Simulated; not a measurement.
**Re: stress in a strained cell**

Re is deformed so: equal xx and yy strain of -3 %. What stress and forces result, by LAPW, PAW and all-electron datasets made for the crystal?

Method: DFT PBE, scalar-relativistic.

## (1) The system as given

Symmetry: R-3m, No. 166, trigonal system. Conventional cell: a = 2.768 Å, b = 2.768 Å, c = 20.096 Å, α = 90.00°, β = 90.00°, γ = 120.00°. Around Re (site symmetry -3m) lie 12 Re at 2.75 to 2.77 Å. Re (site symmetry 3m) has 12 Re at 2.74 to 2.77 Å as nearest neighbours.

Structure file:

```xyz
3
Lattice="1.3839 0.7990 6.6986 -1.3839 0.7990 6.6986 0.0000 -1.5980 6.6986" Properties=species:S:1:pos:R:3 pbc="T T T"
Re    0.0000    0.0000    0.0000
Re    0.0000    0.0000    4.4648
Re    0.0000    0.0000   15.6311
```

Atoms are numbered in the order of the input: Re1, Re2, Re3.

## (2) After the deformation

Space group R-3m before, R-3m after.

## (3) All-electron LAPW

input.yaml

```yaml
crystal:
  lattice:
    - [1.3424054578, 0.7750381524, 6.6986080885]
    - [-1.3424054578, 0.7750381524, 6.6986080885]
    - [0.0, -1.5500763049, 6.6986080885]
  atoms:
    - { symbol: Re, position: [0.0, 0.0, 0.0] }
    - { symbol: Re, position: [0.22217388, 0.22217388, 0.22217388] }
    - { symbol: Re, position: [0.77782612, 0.77782612, 0.77782612] }
kpoints:
  mp_grid: { grid: [15, 15, 15] }
  band_path:
    path:
      - [0.0, 0.0, 0.0]
      - [0.5, 0.5, 0.5]
      - [0.8244087949, 0.1755912051, 0.5]
      - [0.5, -0.1755912051, 0.1755912051]
      - [0.5, 0.0, 0.0]
      - [0.0, 0.0, 0.0]
      - [0.3377956026, -0.3377956026, 0.0]
      - [0.6622043974, 0.0, 0.3377956026]
      - [0.5, 0.0, 0.5]
    npoints: 5
scf:
  occupations: { method: fermi_dirac, width: 0.05 }
hamiltonian:
  xc: pbe
  pseudopotentials: { kind: all_electron, lapw: { basis_error: 0.0005 } }
output:
  forces: true
  stress: true
  eigenvalues: true
```

The run is started by

```console
> dft run input.yaml --threads 1 --pin off --max-ram 6144MiB --backend cpu --events-out ev --progress --plain --runs-dir out
```

The log of the run, cut to the lines that bear on the results:

```text
LAPW: plane waves up to 9.161 Å⁻¹, error target 5.0e-4 eV per atom; small_component_spin mean_spin; Re in spheres of 1.342 Å, 45 of its electrons in bands, Dirac shells []
[...]
Pseudopotentials: kind: all_electron
Pseudopotential: Re, LAPW, valence charge 45, Koelling and Harmon's equation, gaussian nucleus
Functional definition: PBE
[...]
Crystal: 3 atoms, lattice volume = 41.816 Å³
Basis set: ecut = 319.7302295270653 eV, 523 PW (Γ), FFT grids on a1−a3, a2−a3, a3, exchange–correlation at level 2
Bands: 81, of which v1, the nominal top of the filled ones, is band 68 counted from 1 (67 counted from 0)
Symmetry: 12 space group operations
Space group: R-3m (ITA 166), of the structure as read, at distance tolerance 3.5e-5 Å
k-points: 344 of 3375
[...]
SCF iter   1: F=—  HF=-1362459.057987 eV  |F-HF|=—  |Δ(HF+E_count)|=         —  Δρ=3.12e-2  dr2=2.18e-1  ethr=1.61e-4  ⟨swp⟩=3.0  Hψ=170453  notcnv=0
[...]
the basis was enlarged: its passes take 696.0 KiB over the memory plan, 1 of 1 planned eigensolver slots
[...]
SCF iter  12: F=-1362458.549619 eV  HF=-1362458.549619 eV  |F-HF|=9.31e-9  |Δ(HF+E_count)|=   9.31e-9  Δρ=1.81e-6  dr2=4.87e-9  ethr=1.01e-10  ⟨swp⟩=2.0  Hψ=81901  notcnv=0
[...]
NSCF: frozen V_eff on 41 k-points
SCF converged after 12 iterations
Free energy (F): -1362458.549619 eV
[...]
E sigma→0 (E₀):  -1362458.539403 eV
Entropy (-TS):   -0.020431 eV (-6.810 meV/atom)
Fermi energy:    32.853913 eV
[...]
--- Forces (eV/Å), atoms counted from 1 ---
  atom   1  Re    -0.00000000    -0.00000000     0.00000000
  atom   2  Re     0.00000000     0.00000000    -0.11342767
  atom   3  Re     0.00000000    -0.00000000     0.11342767
[...]
--- Stress (GPa, compression-positive) ---
       36.072903       0.000000       0.000000
        0.000000      36.072903       0.000000
        0.000000       0.000000      19.150551
  P = ⅓ Tr σ = 30.4321 GPa (304.321 kbar)
--- Band table (eV; the first three rows and the last of 344) ---
[...]
```

Run time: 6.1 min. Hardware: 1 thread of Intel Xeon Platinum 8488C (Sapphire Rapids), shared host; peak memory 2.7 GiB.

Result: pressure 30.43 GPa; no gap; largest force 0.113 eV/Å.

## (4) PAW on the default files

input.yaml

```yaml
crystal:
  lattice:
    - [1.3424054578, 0.7750381524, 6.6986080885]
    - [-1.3424054578, 0.7750381524, 6.6986080885]
    - [0.0, -1.5500763049, 6.6986080885]
  atoms:
    - { symbol: Re, position: [0.0, 0.0, 0.0] }
    - { symbol: Re, position: [0.22217388, 0.22217388, 0.22217388] }
    - { symbol: Re, position: [0.77782612, 0.77782612, 0.77782612] }
kpoints:
  mp_grid: { grid: [15, 15, 15] }
scf:
  occupations: { method: fermi_dirac, width: 0.05 }
hamiltonian:
  xc: pbe
  pseudopotentials: { kind: paw }
output:
  forces: true
  stress: true
  eigenvalues: true
  efg: { contact_densities: true }
```

The run is started by

```console
> dft run input.yaml --threads 1 --pin off --max-ram 6144MiB --backend cpu --events-out ev --progress --plain --runs-dir out
```

The log of the run, cut to the lines that bear on the results:

```text
[...]
Re: output.efg is read without spin–orbit coupling, which moves field gradients at and beside such atoms by some per cent and up to a factor of two; PAW files take it under magnetization.noncollinear and magnetization.spin_orbit
[...]
Pseudopotentials: kind: paw
Pseudopotential: Re, paw, valence charge 15, recommended cutoff 420 eV (normal)
Functional definition: PBE
[...]
Crystal: 3 atoms, lattice volume = 41.816 Å³
Basis set: ecut = 420 eV, 839 PW (Γ), FFT grids on a1−a3, a2−a3, a3, exchange–correlation on 36×36×96 points (8 copies of the dense FFT grid, shifted against one another)
Bands: 27, of which v1, the nominal top of the filled ones, is band 23 counted from 1 (22 counted from 0)
Symmetry: 12 space group operations
Space group: R-3m (ITA 166), of the structure as read, at distance tolerance 3.5e-5 Å
k-points: 344 of 3375
[...]
  atom   1  Re     0.00000000     0.00000000    -0.00000000
  atom   2  Re     0.00000000     0.00000000    -0.11419970
  atom   3  Re     0.00000000    -0.00000000     0.11419970
[...]
--- Stress (GPa, compression-positive) ---
       36.048100       0.000000      -0.000000
        0.000000      36.048100       0.000000
        0.000000       0.000000      19.115768
  P = ⅓ Tr σ = 30.4040 GPa (304.040 kbar)
--- PAW observables at the nuclei: V_zz in 10²¹ V/m², potentials from the cell's mean, atoms counted from 1 ---
  atom   1  Re V_zz =    -3.137847   η = 0.0000   by run symmetry: allowed
            electrostatic potential = -15146.293354 V   contact ρ = 9543563.382307 e/Å³
  atom   2  Re V_zz =    +2.428898   η = 0.0000   by run symmetry: allowed
            electrostatic potential = -15146.363864 V   contact ρ = 9543560.777727 e/Å³
  atom   3  Re V_zz =    +2.428898   η = 0.0000   by run symmetry: allowed
            electrostatic potential = -15146.363864 V   contact ρ = 9543560.777727 e/Å³
--- Band table (eV; the first three rows and the last of 344) ---
[...]
```

Run time: 11 s. Hardware: 1 thread of Intel Xeon Platinum 8488C (Sapphire Rapids), shared host; peak memory 0.6 GiB.

In short: pressure 30.40 GPa; no gap; largest force 0.114 eV/Å; Vzz Re1 -3.14 (η = 0.00), Re2 2.43 (η = 0.00) (10²¹ V/m²).

## (5) All-electron PAW on datasets made for the crystal

input.yaml, as its differences from that of step 4:

```diff
@@ -15,3 +15,3 @@
   xc: pbe
-  pseudopotentials: { kind: paw }
+  pseudopotentials: { kind: all_electron, datasets: crystal }
 output:
```

The run is started by

```console
> dft run input.yaml --threads 1 --pin off --max-ram 6144MiB --backend cpu --events-out ev --progress --plain --runs-dir out
```

The log of the run, cut to the lines that bear on the results:

```text
[...]
band count auto-derived: 31 (N_el = 45.0; filled up to band 23; 27 by the electrons, moments and atoms)
Re: output.efg is read without spin–orbit coupling, which moves field gradients at and beside such atoms by some per cent and up to a factor of two; PAW files take it under magnetization.noncollinear and magnetization.spin_orbit
[...]
Pseudopotentials: kind: all_electron
Pseudopotential: Re, paw, valence charge 29, recommended cutoff 280 eV (normal), Koelling and Harmon's equation, gaussian nucleus
Functional definition: PBE
[...]
Crystal: 3 atoms, lattice volume = 41.816 Å³
Basis set: ecut = 280 eV, 451 PW (Γ), FFT grids on a1−a3, a2−a3, a3, exchange–correlation on 30×30×80 points (8 copies of the dense FFT grid, shifted against one another)
Bands: 31, of which v1, the nominal top of the filled ones, is band 23 counted from 1 (22 counted from 0)
[...]
  atom   2  Re     0.00000000     0.00000000    -0.11350587
  atom   3  Re     0.00000000    -0.00000000     0.11350587
[...]
--- Stress (GPa, compression-positive) ---
       36.074157       0.000000       0.000000
        0.000000      36.074157       0.000000
        0.000000       0.000000      19.151359
  P = ⅓ Tr σ = 30.4332 GPa (304.332 kbar)
  It holds what live shells' own plane waves past their cutoff add
--- PAW observables at the nuclei: V_zz in 10²¹ V/m², potentials from the cell's mean, atoms counted from 1 ---
  atom   1  Re V_zz =    -3.072705   η = 0.0000   by run symmetry: allowed
            electrostatic potential = -15146.082627 V   contact ρ = 9538669.422505 e/Å³
  atom   2  Re V_zz =    +2.444189   η = 0.0000   by run symmetry: allowed
            electrostatic potential = -15146.155849 V   contact ρ = 9538666.781320 e/Å³
  atom   3  Re V_zz =    +2.444189   η = 0.0000   by run symmetry: allowed
            electrostatic potential = -15146.155849 V   contact ρ = 9538666.781320 e/Å³
--- Band table (eV; the first three rows and the last of 344) ---
[...]
```

Wall time 3.1 min (1 thread of Intel Xeon Platinum 8488C (Sapphire Rapids), shared host); peak memory 3.1 GiB.

Result: pressure 30.43 GPa; no gap; largest force 0.114 eV/Å; Vzz Re1 -3.07 (η = 0.00), Re2 2.44 (η = 0.00) (10²¹ V/m²).

## (6) Side by side

Stress (GPa, compression positive):

```
          method     xx     yy     zz    yz    xz    xy
            LAPW  36.07  36.07  19.15  0.00  0.00  0.00
             PAW  36.05  36.05  19.12  0.00  0.00  0.00
crystal datasets  36.07  36.07  19.15  0.00  0.00  0.00
```

Forces (eV/Å):

```
atom  LAPW x  LAPW y  LAPW z  PAW x  PAW y   PAW z  crystal datasets x  crystal datasets y  crystal datasets z
 Re1   0.000   0.000   0.000  0.000  0.000   0.000               0.000               0.000               0.000
 Re2   0.000   0.000  -0.113  0.000  0.000  -0.114               0.000               0.000              -0.114
 Re3   0.000   0.000   0.113  0.000  0.000   0.114               0.000               0.000               0.114
```

| method | pressure (GPa) | largest force (eV/Å) | Vzz Re1 (10²¹ V/m²) | Vzz Re2 (10²¹ V/m²) | SCF cycles, all passes |
| --- | --- | --- | --- | --- | --- |
| LAPW | 30.43 | 0.113 | – | – | 12 |
| PAW | 30.40 | 0.114 | -3.14 | 2.43 | 6 |
| crystal datasets | 30.43 | 0.114 | -3.07 | 2.44 | 11 |

## (7) Outcome

| quantity | value |
| --- | --- |
| pressure | LAPW 30.43, PAW 30.40, crystal datasets 30.43 GPa |
| largest shear or deviatoric stress (LAPW) | 11.28 GPa |

**Reading.** The largest part of the stress beyond the pressure is 11.28 GPa in size, in the zz component; the atoms are carried along and not relaxed. No run of the undeformed cell stands beside it, so the pressure holds what the given cell had before the change. PAW: stress within 0.03 GPa of LAPW, forces within 1 meV/Å. Crystal datasets: stress within 0.01 GPa of LAPW, forces within 1 meV/Å. Spin-orbit coupling is left out, though the cell holds Re; in elements this heavy it can shift bands and gaps by tenths of an eV.
